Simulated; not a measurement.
**The first electron to leave Ti**

Ti stands in [Ar] 3d2 4s2. From which sub-shell is an electron easiest to take? Each removal is a run of its own. The parent's configuration is the lowest that an earlier search found at this level.

The numbers are computed with a radial shooting solver on a logarithmic mesh, Libxc functionals (scalar-relativistic Kohn-Sham, BLYP, spin-polarised, spherical densities, finite nucleus; open shells are filled with parallel spins first), except any that are marked as measured or tabulated.

3 further runs of the same task are left out: 3 set aside as unsound or not needed.

## (1) Starting point

| Property | Result |
| --- | --- |
| element | titanium (Z = 22) |
| charge | 0 |
| electrons | 22 |
| configuration | [Ar] 3d2 4s2 |
| nuclear rms radius | 3.5921 fm |

The outer shells:

Ti
```
[Ar] core
3d [↑ ][↑ ][  ][  ][  ]
4s [↑↓]
```

## (2) The parent, Ti

Settings of this run:

```text
Z 22
configuration [Ar] 3d2 4s2
relativity scalar-relativistic
functional b88,lyp
spin polarised
nucleus finite rms 3.5921 fm
c 137.035999084
```

## (3) Remove 4s: [Ar] 3d2 4s1

Changes since step 2:

```diff
@@ -1,3 +1,3 @@
 Z 22
-configuration [Ar] 3d2 4s2
+configuration [Ar] 3d2 4s1
 relativity scalar-relativistic
```

## (4) Remove 3d: [Ar] 3d1 4s2

Changes since step 3:

```diff
@@ -1,3 +1,3 @@
 Z 22
-configuration [Ar] 3d2 4s1
+configuration [Ar] 3d1 4s2
 relativity scalar-relativistic
```

## (5) Remove 3p: [Ne] 3s2 3p5 3d2 4s2

Changes since step 4:

```diff
@@ -1,3 +1,3 @@
 Z 22
-configuration [Ar] 3d1 4s2
+configuration [Ne] 3s2 3p5 3d2 4s2
 relativity scalar-relativistic
```

## (6) Remove 3s: [Ne] 3s1 3p6 3d2 4s2

Settings of this run:

```text
Z 22
configuration [Ne] 3s1 3p6 3d2 4s2
relativity scalar-relativistic
functional b88,lyp
spin polarised
nucleus finite rms 3.5921 fm
c 137.035999084
```

## (7) Ion rearranged (move 4s to 4p after a removal): [Ar] 3d2 4p1

Settings of this run:

```text
Z 22
configuration [Ar] 3d2 4p1
relativity scalar-relativistic
functional b88,lyp
spin polarised
nucleus finite rms 3.5921 fm
c 137.035999084
```

## (8) Ion rearranged (move 4s to 3d after a removal): [Ar] 3d3

Changes since step 7:

```diff
@@ -1,3 +1,3 @@
 Z 22
-configuration [Ar] 3d2 4p1
+configuration [Ar] 3d3
 relativity scalar-relativistic
```

Q: Predict the outcome of this session. Wanted: for each run, case; final configuration; Δ-SCF; −ε of the level emptied.

The runs gave:

```csv
case,final configuration,Δ-SCF (eV),−ε of the level emptied (eV)
ion rearranged (move 4s to 3d after a removal),[Ar] 3d3,6.722,-
remove 4s,[Ar] 3d2 4s1,6.824,4.095
remove 3d,[Ar] 3d1 4s2,10.105,4.638
ion rearranged (move 4s to 4p after a removal),[Ar] 3d2 4p1,10.769,-
remove 3p,[Ne] 3s2 3p5 3d2 4s2,43.746,37.543
remove 3s,[Ne] 3s1 3p6 3d2 4s2,67.650,61.211
```

In words: Removal from 4s costs least (6.824 eV), ahead of 3d (10.105 eV). 4s is also the highest occupied level of the parent. A rearrangement lowers the ion further, to [Ar] 3d3 at 6.722 eV. NIST lists 6.828 eV (measured); its ground configuration differs from the one found lowest here for the ion. Open shells are spherical and high-spin; term and fine-structure splittings are not resolved.

**Sources of the measured values.**

NIST reports: ionisation energy of Ti 6.82812 eV.

Cost: 7 timed runs behind this took 0.17 to 4.3 s of wall time each (median 0.19 s), on one thread (processor not recorded).
